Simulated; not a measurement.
# SiGeC (triplet): SPW92, PBE, BLYP, r2SCAN, PBE0, B3LYP over vertical spin and charge gaps and displaced geometries, cc-pVDZ

How well do these functionals follow the top wave-function level for SiGeC (triplet) over vertical spin and charge gaps and displaced geometries?

Computed with an electronic-structure code, Gaussian basis. Level: cc-pVDZ, all electrons in the functionals.

To be run: SPW92, PBE, BLYP, r2SCAN, PBE0, B3LYP, at charge 0, triplet; charge 0, singlet; charge 0, quintet; charge 1, doublet; charge 1, quartet; displaced geometry v1; displaced geometry v2 (not every functional at every point).

20 further runs of the same task are left out: 9 that didn't finish, 11 set aside as unsound or not needed.

## 1. What is computed

The geometry is a PBE0/def2-TZVP stationary point (not a proven minimum). No spin-orbit coupling is included. The filled d shell of Ge may be among the frozen orbitals whatever the setting's name suggests; the logs give the count.

3 atoms, charge 0, spin multiplicity 3.

Atoms are counted from 1 here; the program's logs count them from 0.

Bond lengths: C1–Ge2 1.978 Å, C1–Si3 1.735 Å, Ge2–Si3 2.394 Å. Angles: Ge2–C1–Si3 80.0°, C1–Ge2–Si3 45.6°, C1–Si3–Ge2 54.5°.

No dispersion term is added. B3LYP takes the VWN-RPA correlation.

The geometry shown and the zero of energy belong to the point charge 0, triplet. The yardstick, UCCSD(T), and other wave-function levels (R restricted, U unrestricted, valence and pair active spaces) come from earlier runs.

## 2. SPW92, charge 0, triplet

Contents of in.yaml:

```yaml
crystal:
  periodic: [false, false, false]
  atoms:
    - {symbol: C, position_ang: [0.000000, -1.189587, -0.766512]}
    - {symbol: Ge, position_ang: [0.000000, 0.073797, 0.755332]}
    - {symbol: Si, position_ang: [0.000000, 0.317856, -1.625785]}
basis:
  gaussian: {orbitals: cc-pVDZ}
magnetization: {spin_polarized: true, initial_magnetization: 2}
hamiltonian: {xc: {name: SPW92}}
```

Run with:

```console
$ dft run in.yaml --threads 1 --pin off --events-out ev --progress --plain --max-ram 2393MiB
```

What it wrote, shortened:

```text
Functional definition: SPW92
  name "SPW92"
  cite "Dirac, Proc. Camb. Phil. Soc. 26, 376 (1930) doi:10.1017/S0305004100016108"
  cite "Slater, Phys. Rev. 81, 385 (1951) doi:10.1103/PhysRev.81.385"
  cite "Perdew & Wang, Phys. Rev. B 45, 13244 (1992) doi:10.1103/PhysRevB.45.13244"
[...]
647 factors; integrals over basis functions are off by at most 8.2e-4 eV
[...]
mean field -65300.26217133 eV, -2399.7403726888 hartree, gradient 9.6e-6 eV, S^2 2.006298; 10 other end points of the search recorded, 0 dependent functions left out
reference -65300.26219546 eV, -2399.7403735756 hartree; 27, 25 occupied and 32, 34 virtual orbitals, 647 factors
Total energy: -65300.26219546 eV, -2399.7403735756 hartree
```

Run time: 6.5 s. Hardware: 1 thread of Arm Neoverse V1, shared host.

From the report: ⟨S²⟩ of the determinant 2.006 (pure triplet: 2.00).

## 3. SPW92, charge 1, quartet

Edit in.yaml of step 2 so:

```diff
@@ -8,3 +8,4 @@
   gaussian: {orbitals: cc-pVDZ}
-magnetization: {spin_polarized: true, initial_magnetization: 2}
+total_charge: 1
+magnetization: {spin_polarized: true, initial_magnetization: 3}
 hamiltonian: {xc: {name: SPW92}}
```

Launched as before.

What it wrote, shortened:

```text
Functional definition: SPW92
  name "SPW92"
  cite "Dirac, Proc. Camb. Phil. Soc. 26, 376 (1930) doi:10.1017/S0305004100016108"
  cite "Slater, Phys. Rev. 81, 385 (1951) doi:10.1103/PhysRev.81.385"
  cite "Perdew & Wang, Phys. Rev. B 45, 13244 (1992) doi:10.1103/PhysRevB.45.13244"
[...]
647 factors; integrals over basis functions are off by at most 8.2e-4 eV
[...]
mean field -65291.10176705 eV, -2399.4037340409 hartree, gradient 1.5e-5 eV, S^2 3.758432; 10 other end points of the search recorded, 0 dependent functions left out
reference -65291.10179261 eV, -2399.4037349801 hartree; 27, 24 occupied and 32, 35 virtual orbitals, 647 factors
Total energy: -65291.10179261 eV, -2399.4037349801 hartree
```

It took 4.8 s on 1 thread of Arm Neoverse V1, shared host.

From the report: ⟨S²⟩ of the determinant 3.758 (pure quartet: 3.75).

From charge 0, triplet: +9.160 eV.

## 4. PBE, charge 0, triplet

Edit in.yaml of step 3 so:

```diff
@@ -8,4 +8,4 @@
   gaussian: {orbitals: cc-pVDZ}
-total_charge: 1
-magnetization: {spin_polarized: true, initial_magnetization: 3}
-hamiltonian: {xc: {name: SPW92}}
+magnetization: {spin_polarized: true, initial_magnetization: 2}
+hamiltonian: {xc: {name: PBE}}
+output: {orbitals: {seedname: orbitals}}
```

Launched as before.

What it wrote, shortened:

```text
Functional definition: PBE
  name "PBE"
  cite "Perdew, Burke & Ernzerhof, Phys. Rev. Lett. 77, 3865 (1996) doi:10.1103/PhysRevLett.77.3865"
  parent pbe
[...]
647 factors; integrals over basis functions are off by at most 8.2e-4 eV
[...]
mean field -65413.52156283 eV, -2403.9025785566 hartree, gradient 2.5e-5 eV, S^2 2.006535; 9 other end points of the search recorded, 0 dependent functions left out
reference -65413.52158924 eV, -2403.9025795270 hartree; 27, 25 occupied and 32, 34 virtual orbitals, 647 factors
Total energy: -65413.52158924 eV, -2403.9025795270 hartree
```

Wall time 10 s (1 thread of Arm Neoverse V1, shared host).

From the report: ⟨S²⟩ of the determinant 2.007 (pure triplet: 2.00).

## 5. PBE, charge 0, singlet

Edit in.yaml of step 4 so:

```diff
@@ -8,3 +8,3 @@
   gaussian: {orbitals: cc-pVDZ}
-magnetization: {spin_polarized: true, initial_magnetization: 2}
+magnetization: {spin_polarized: true, initial_magnetization: 0}
 hamiltonian: {xc: {name: PBE}}
```

Same command.

What it wrote, shortened:

```text
Functional definition: PBE
  name "PBE"
  cite "Perdew, Burke & Ernzerhof, Phys. Rev. Lett. 77, 3865 (1996) doi:10.1103/PhysRevLett.77.3865"
  parent pbe
[...]
647 factors; integrals over basis functions are off by at most 8.2e-4 eV
[...]
mean field -65414.37572478 eV, -2403.9339684293 hartree, gradient 8.5e-6 eV, S^2 0.000000; 4 other end points of the search recorded, 0 dependent functions left out
reference -65414.37575096 eV, -2403.9339693915 hartree; 26, 26 occupied and 33, 33 virtual orbitals, 647 factors
Total energy: -65414.37575096 eV, -2403.9339693915 hartree
```

Run time: 6 s. Hardware: 1 thread of Arm Neoverse V1, shared host.

From the report: ⟨S²⟩ of the determinant 0.000 (pure singlet: 0.00).

From charge 0, triplet: -0.854 eV.

## 6. PBE, charge 0, quintet

Edit in.yaml of step 5 so:

```diff
@@ -8,3 +8,3 @@
   gaussian: {orbitals: cc-pVDZ}
-magnetization: {spin_polarized: true, initial_magnetization: 0}
+magnetization: {spin_polarized: true, initial_magnetization: 4}
 hamiltonian: {xc: {name: PBE}}
```

Launched as before.

What it wrote, shortened:

```text
Functional definition: PBE
  name "PBE"
  cite "Perdew, Burke & Ernzerhof, Phys. Rev. Lett. 77, 3865 (1996) doi:10.1103/PhysRevLett.77.3865"
  parent pbe
[...]
647 factors; integrals over basis functions are off by at most 8.2e-4 eV
[...]
mean field -65410.88183135 eV, -2403.8055702141 hartree, gradient 2.6e-5 eV, S^2 6.004691; 10 other end points of the search recorded, 0 dependent functions left out
reference -65410.88186096 eV, -2403.8055713022 hartree; 28, 24 occupied and 31, 35 virtual orbitals, 647 factors
Total energy: -65410.88186096 eV, -2403.8055713022 hartree
```

It took 13 s on 1 thread of Arm Neoverse V1, shared host.

From the report: ⟨S²⟩ of the determinant 6.005 (pure quintet: 6.00).

From charge 0, triplet: +2.640 eV.

## 7. PBE, charge 1, doublet

Edit in.yaml of step 6 so:

```diff
@@ -8,3 +8,4 @@
   gaussian: {orbitals: cc-pVDZ}
-magnetization: {spin_polarized: true, initial_magnetization: 4}
+total_charge: 1
+magnetization: {spin_polarized: true, initial_magnetization: 1}
 hamiltonian: {xc: {name: PBE}}
```

Same command.

What it wrote, shortened:

```text
Functional definition: PBE
  name "PBE"
  cite "Perdew, Burke & Ernzerhof, Phys. Rev. Lett. 77, 3865 (1996) doi:10.1103/PhysRevLett.77.3865"
  parent pbe
[...]
647 factors; integrals over basis functions are off by at most 8.2e-4 eV
[...]
mean field -65405.86746134 eV, -2403.6212955148 hartree, gradient 4.0e-5 eV, S^2 0.772752; 10 other end points of the search recorded, 0 dependent functions left out
reference -65405.86748889 eV, -2403.6212965275 hartree; 26, 25 occupied and 33, 34 virtual orbitals, 647 factors
Total energy: -65405.86748889 eV, -2403.6212965275 hartree
```

It took 10 s on 1 thread of Arm Neoverse V1, shared host.

From the report: ⟨S²⟩ of the determinant 0.773 (pure doublet: 0.75).

From charge 0, triplet: +7.654 eV.

## 8. PBE, charge 1, quartet

Edit in.yaml of step 7 so:

```diff
@@ -9,3 +9,3 @@
 total_charge: 1
-magnetization: {spin_polarized: true, initial_magnetization: 1}
+magnetization: {spin_polarized: true, initial_magnetization: 3}
 hamiltonian: {xc: {name: PBE}}
```

Launched as before.

What it wrote, shortened:

```text
Functional definition: PBE
  name "PBE"
  cite "Perdew, Burke & Ernzerhof, Phys. Rev. Lett. 77, 3865 (1996) doi:10.1103/PhysRevLett.77.3865"
  parent pbe
[...]
647 factors; integrals over basis functions are off by at most 8.2e-4 eV
[...]
mean field -65404.61031586 eV, -2403.5750962705 hartree, gradient 1.8e-5 eV, S^2 3.757438; 11 other end points of the search recorded, 0 dependent functions left out
reference -65404.61034521 eV, -2403.5750973494 hartree; 27, 24 occupied and 32, 35 virtual orbitals, 647 factors
Total energy: -65404.61034521 eV, -2403.5750973494 hartree
```

It took 12 s on 1 thread of Arm Neoverse V1, shared host.

From the report: ⟨S²⟩ of the determinant 3.757 (pure quartet: 3.75).

From charge 0, triplet: +8.911 eV.

## 9. PBE, displaced geometry v1

Contents of in.yaml:

```yaml
crystal:
  periodic: [false, false, false]
  atoms:
    - {symbol: C, position_ang: [-0.011205, -1.189940, -0.745931]}
    - {symbol: Ge, position_ang: [-0.012038, 0.057302, 0.764760]}
    - {symbol: Si, position_ang: [0.035926, 0.360671, -1.658970]}
basis:
  gaussian: {orbitals: cc-pVDZ}
magnetization: {spin_polarized: true, initial_magnetization: 2}
hamiltonian: {xc: {name: PBE}}
output: {orbitals: {seedname: orbitals}}
```

The command is unchanged.

What it wrote, shortened:

```text
Functional definition: PBE
  name "PBE"
  cite "Perdew, Burke & Ernzerhof, Phys. Rev. Lett. 77, 3865 (1996) doi:10.1103/PhysRevLett.77.3865"
  parent pbe
[...]
647 factors; integrals over basis functions are off by at most 8.4e-4 eV
[...]
mean field -65413.53752117 eV, -2403.9031650149 hartree, gradient 1.7e-5 eV, S^2 2.006598; 9 other end points of the search recorded, 0 dependent functions left out
reference -65413.53754754 eV, -2403.9031659838 hartree; 27, 25 occupied and 32, 34 virtual orbitals, 647 factors
Total energy: -65413.53754754 eV, -2403.9031659838 hartree
```

Run time: 13 s. Hardware: 1 thread of Arm Neoverse V1, shared host.

From the report: ⟨S²⟩ of the determinant 2.007 (pure triplet: 2.00).

From charge 0, triplet: -0.016 eV.

## 10. PBE, displaced geometry v2

Contents of in.yaml:

```yaml
crystal:
  periodic: [false, false, false]
  atoms:
    - {symbol: C, position_ang: [0.128221, -1.188991, -0.774833]}
    - {symbol: Ge, position_ang: [-0.036653, 0.082767, 0.758605]}
    - {symbol: Si, position_ang: [0.039967, 0.294402, -1.630692]}
basis:
  gaussian: {orbitals: cc-pVDZ}
magnetization: {spin_polarized: true, initial_magnetization: 2}
hamiltonian: {xc: {name: PBE}}
output: {orbitals: {seedname: orbitals}}
```

Same command.

What it wrote, shortened:

```text
Functional definition: PBE
  name "PBE"
  cite "Perdew, Burke & Ernzerhof, Phys. Rev. Lett. 77, 3865 (1996) doi:10.1103/PhysRevLett.77.3865"
  parent pbe
[...]
647 factors; integrals over basis functions are off by at most 8.2e-4 eV
[...]
mean field -65413.50115293 eV, -2403.9018285065 hartree, gradient 4.3e-5 eV, S^2 2.006606; 6 other end points of the search recorded, 0 dependent functions left out
reference -65413.50117940 eV, -2403.9018294795 hartree; 27, 25 occupied and 32, 34 virtual orbitals, 647 factors
Total energy: -65413.50117940 eV, -2403.9018294795 hartree
```

It took 7 s on 1 thread of Arm Neoverse V1, shared host.

From the report: ⟨S²⟩ of the determinant 2.007 (pure triplet: 2.00).

From charge 0, triplet: +0.020 eV.

## 11. BLYP, charge 0, triplet

Contents of in.yaml:

```yaml
crystal:
  periodic: [false, false, false]
  atoms:
    - {symbol: C, position_ang: [0.000000, -1.189587, -0.766512]}
    - {symbol: Ge, position_ang: [0.000000, 0.073797, 0.755332]}
    - {symbol: Si, position_ang: [0.000000, 0.317856, -1.625785]}
basis:
  gaussian: {orbitals: cc-pVDZ}
magnetization: {spin_polarized: true, initial_magnetization: 2}
hamiltonian: {xc: {name: BLYP}}
```

Launched as before.

What it wrote, shortened:

```text
Functional definition: BLYP
  name "BLYP"
  cite "Becke, Phys. Rev. A 38, 3098 (1988) doi:10.1103/PhysRevA.38.3098"
  cite "Lee, Yang & Parr, Phys. Rev. B 37, 785 (1988) doi:10.1103/PhysRevB.37.785"
[...]
647 factors; integrals over basis functions are off by at most 8.2e-4 eV
[...]
mean field -65428.72101764 eV, -2404.4611482184 hartree, gradient 2.7e-5 eV, S^2 2.006000; 10 other end points of the search recorded, 0 dependent functions left out
reference -65428.72126888 eV, -2404.4611574513 hartree; 27, 25 occupied and 32, 34 virtual orbitals, 647 factors
Total energy: -65428.72126888 eV, -2404.4611574513 hartree
```

It took 12 s on 1 thread of Arm Neoverse V1, shared host.

From the report: ⟨S²⟩ of the determinant 2.006 (pure triplet: 2.00).

## 12. BLYP, displaced geometry v1

Contents of in.yaml:

```yaml
crystal:
  periodic: [false, false, false]
  atoms:
    - {symbol: C, position_ang: [-0.011205, -1.189940, -0.745931]}
    - {symbol: Ge, position_ang: [-0.012038, 0.057302, 0.764760]}
    - {symbol: Si, position_ang: [0.035926, 0.360671, -1.658970]}
basis:
  gaussian: {orbitals: cc-pVDZ}
magnetization: {spin_polarized: true, initial_magnetization: 2}
hamiltonian: {xc: {name: BLYP}}
```

Same command.

What it wrote, shortened:

```text
Functional definition: BLYP
  name "BLYP"
  cite "Becke, Phys. Rev. A 38, 3098 (1988) doi:10.1103/PhysRevA.38.3098"
  cite "Lee, Yang & Parr, Phys. Rev. B 37, 785 (1988) doi:10.1103/PhysRevB.37.785"
[...]
647 factors; integrals over basis functions are off by at most 8.4e-4 eV
[...]
mean field -65428.75447933 eV, -2404.4623779128 hartree, gradient 1.2e-5 eV, S^2 2.006154; 9 other end points of the search recorded, 0 dependent functions left out
reference -65428.75473048 eV, -2404.4623871423 hartree; 27, 25 occupied and 32, 34 virtual orbitals, 647 factors
Total energy: -65428.75473048 eV, -2404.4623871423 hartree
```

Wall time 12 s (1 thread of Arm Neoverse V1, shared host).

From the report: ⟨S²⟩ of the determinant 2.006 (pure triplet: 2.00).

From charge 0, triplet: -0.033 eV.

## 13. r2SCAN, charge 0, triplet

Contents of in.yaml:

```yaml
crystal:
  periodic: [false, false, false]
  atoms:
    - {symbol: C, position_ang: [0.000000, -1.189587, -0.766512]}
    - {symbol: Ge, position_ang: [0.000000, 0.073797, 0.755332]}
    - {symbol: Si, position_ang: [0.000000, 0.317856, -1.625785]}
basis:
  gaussian: {orbitals: cc-pVDZ}
magnetization: {spin_polarized: true, initial_magnetization: 2}
hamiltonian: {xc: {name: r2SCAN}}
output: {forces: true}
```

The command is unchanged.

What it wrote:

```text
Functional definition: r2SCAN
  name "r2SCAN"
  cite "Furness, Kaplan, Ning, Perdew & Sun, J. Phys. Chem. Lett. 11, 8208 (2020) doi:10.1021/acs.jpclett.0c02405"
  cite "Furness, Kaplan, Ning, Perdew & Sun, J. Phys. Chem. Lett. 11, 9248 (2020) doi:10.1021/acs.jpclett.0c03077"
  parent r2scan
  parameter k0 = 0.174
  parameter k1 = 0.065
  parameter a1 = 4.9479
  exchange = r2scan_x(k0 = k0, k1 = k1, a1 = a1)
  correlation = r2scan_c
647 factors; integrals over basis functions are off by at most 8.2e-4 eV
mean field evaluation 1: about -65413.4761 eV, gradient 4.5e1 eV
mean field evaluation 2: about -65338.0285 eV, gradient 8.3e1 eV
mean field evaluation 4: about -65423.6831 eV, gradient 1.4e1 eV
mean field evaluation 8: about -65425.5790 eV, gradient 2.4e-1 eV
mean field evaluation 16: about -65425.5829 eV, gradient 1.6e-3 eV
mean field evaluation 32: about -65424.2766 eV, gradient 7.1e0 eV
mean field -65425.58290986 eV, -2404.3458248846 hartree, gradient 2.9e-5 eV, S^2 2.017370; 3 other end points of the search recorded, 0 dependent functions left out
the calculation of the forces begins
reference -65425.58291891 eV, -2404.3458252170 hartree; 27, 25 occupied and 32, 34 virtual orbitals, 647 factors
Total energy: -65425.58291891 eV, -2404.3458252170 hartree
Atom 0 at     0.000000    -1.189587    -0.766512 Å, force    -0.000000    -0.690287     0.166555 eV/Å
Atom 1 at     0.000000     0.073797     0.755332 Å, force    -0.000000     0.115186     0.277812 eV/Å
Atom 2 at     0.000000     0.317856    -1.625785 Å, force     0.000000     0.575101    -0.444367 eV/Å
Dipole moment:     0.000000     0.310513    -0.045397 e Å
```

Run time: 12 s. Hardware: 1 thread of Arm Neoverse V1, shared host.

From the report: ⟨S²⟩ of the determinant 2.017 (pure triplet: 2.00).

(Part 1 of 3 ends here.)
